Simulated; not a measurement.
**Hf3C2: what a guessed cell relaxes into**

Aim: relax a trial structure of Hf3C2 and see where it ends.

Computed with an electronic-structure code (DFT PBE, scalar-relativistic, plane waves, PAW, unless a step's input says otherwise).

## Step 1: Starting point

The structure is trigonal, space group R-3m (No. 166). The conventional cell has a = 4.573 Å, b = 4.573 Å, c = 14.528 Å, α = 90.00°, β = 90.00°, γ = 120.00°. Hf (site symmetry 3m) is surrounded by 4 Hf at 2.78 to 2.83 Å and 4 C at 2.79 to 2.97 Å. Hf (site symmetry -3m) is surrounded by 6 Hf at 2.83 Å and 2 C at 2.91 Å. C (site symmetry 3m) has 5 Hf at 2.79 to 2.97 Å and 3 C at 2.81 Å as nearest neighbours.

As a file:

```cif
data_structure
_symmetry_space_group_name_H-M 'P 1'
_symmetry_Int_Tables_number 1
_cell_length_a 5.5157
_cell_length_b 5.5157
_cell_length_c 5.5157
_cell_angle_alpha 48.986
_cell_angle_beta 48.986
_cell_angle_gamma 48.986
_cell_volume 87.72
loop_
_atom_site_label
_atom_site_type_symbol
_atom_site_fract_x
_atom_site_fract_y
_atom_site_fract_z
_atom_site_occupancy
Hf1 Hf 0.59574 0.59574 0.59574 1
Hf2 Hf 0.40426 0.40426 0.40426 1
Hf3 Hf 0.00000 0.00000 0.00000 1
C1 C 0.20005 0.20005 0.20005 1
C2 C 0.79995 0.79995 0.79995 1
```

Recipe of the guess: species swapped into a database cell of Li3Ga2 (R-3m, No. 166), with Hf on the Li sites and C on the Ga sites. Lengths come from tabulated atomic sizes and are only a guess.

## Step 2: The guess as it stands, on a coarse mesh

Input file input.yaml:

```yaml
crystal:
  lattice:
    - [2.28671325, 1.32023451, 4.84264864]
    - [-2.28671325, 1.32023451, 4.84264864]
    - [0.0, -2.64046902, 4.84264864]
  atoms:
    - { symbol: Hf, position: [0.59574401, 0.59574401, 0.59574401] }
    - { symbol: Hf, position: [0.40425599, 0.40425599, 0.40425599] }
    - { symbol: Hf, position: [0.0, 0.0, 0.0] }
    - { symbol: C, position: [0.200046, 0.200046, 0.200046] }
    - { symbol: C, position: [0.799954, 0.799954, 0.799954] }
basis:
  ecutwfc: 420
kpoints:
  mp_grid: { grid: [6, 6, 6] }
hamiltonian:
  xc: pbe
scf:
  occupations: { method: gaussian, width: 0.1 }
  lower_state_search: "off"
output:
  forces: true
  stress: true
  eigenvalues: true
```

Run with:

```
dft run input.yaml --threads 1 --pin off --max-ram 2560MiB --backend cpu --events-out ev --progress --plain --runs-dir out
```

What it wrote (excerpt; [...] marks lines left out):

```text
[...]
SCF converged after 9 iterations
Free energy (F): -47656.541950 eV
[...]
E sigma→0 (E₀):  -47656.524816 eV
Entropy (-TS):   -0.034267 eV (-6.853 meV/atom)
Fermi energy:    16.269116 eV
[...]
--- Forces (eV/Å), atoms counted from 1 ---
  atom   1  Hf    -0.00000000     0.00000000     0.59476396
  atom   2  Hf    -0.00000000    -0.00000000    -0.59476396
  atom   3  Hf    -0.00000000     0.00000000     0.00000000
  atom   4  C      0.00000000    -0.00000000     1.25283884
  atom   5  C      0.00000000     0.00000000    -1.25283884
[...]
--- Stress (GPa, compression-positive) ---
       -5.654638       0.000000       0.000000
        0.000000      -5.654638      -0.000000
       -0.000000      -0.000000     -22.711572
  P = ⅓ Tr σ = -11.3403 GPa (-113.403 kbar)
--- Band table (eV; the first three rows and the last of 32) ---
[...]
```

Run time: 13 s. Hardware: 1 thread of Intel Xeon at 2.70GHz, shared host; peak memory 0.46 GiB.

From the probe: pressure -11.3 GPa, largest force 1.25 eV/Å, gap on this mesh none (metal). A guess like this is first relaxed loosely on the coarse mesh.

(Continued in part 2 of 4.)
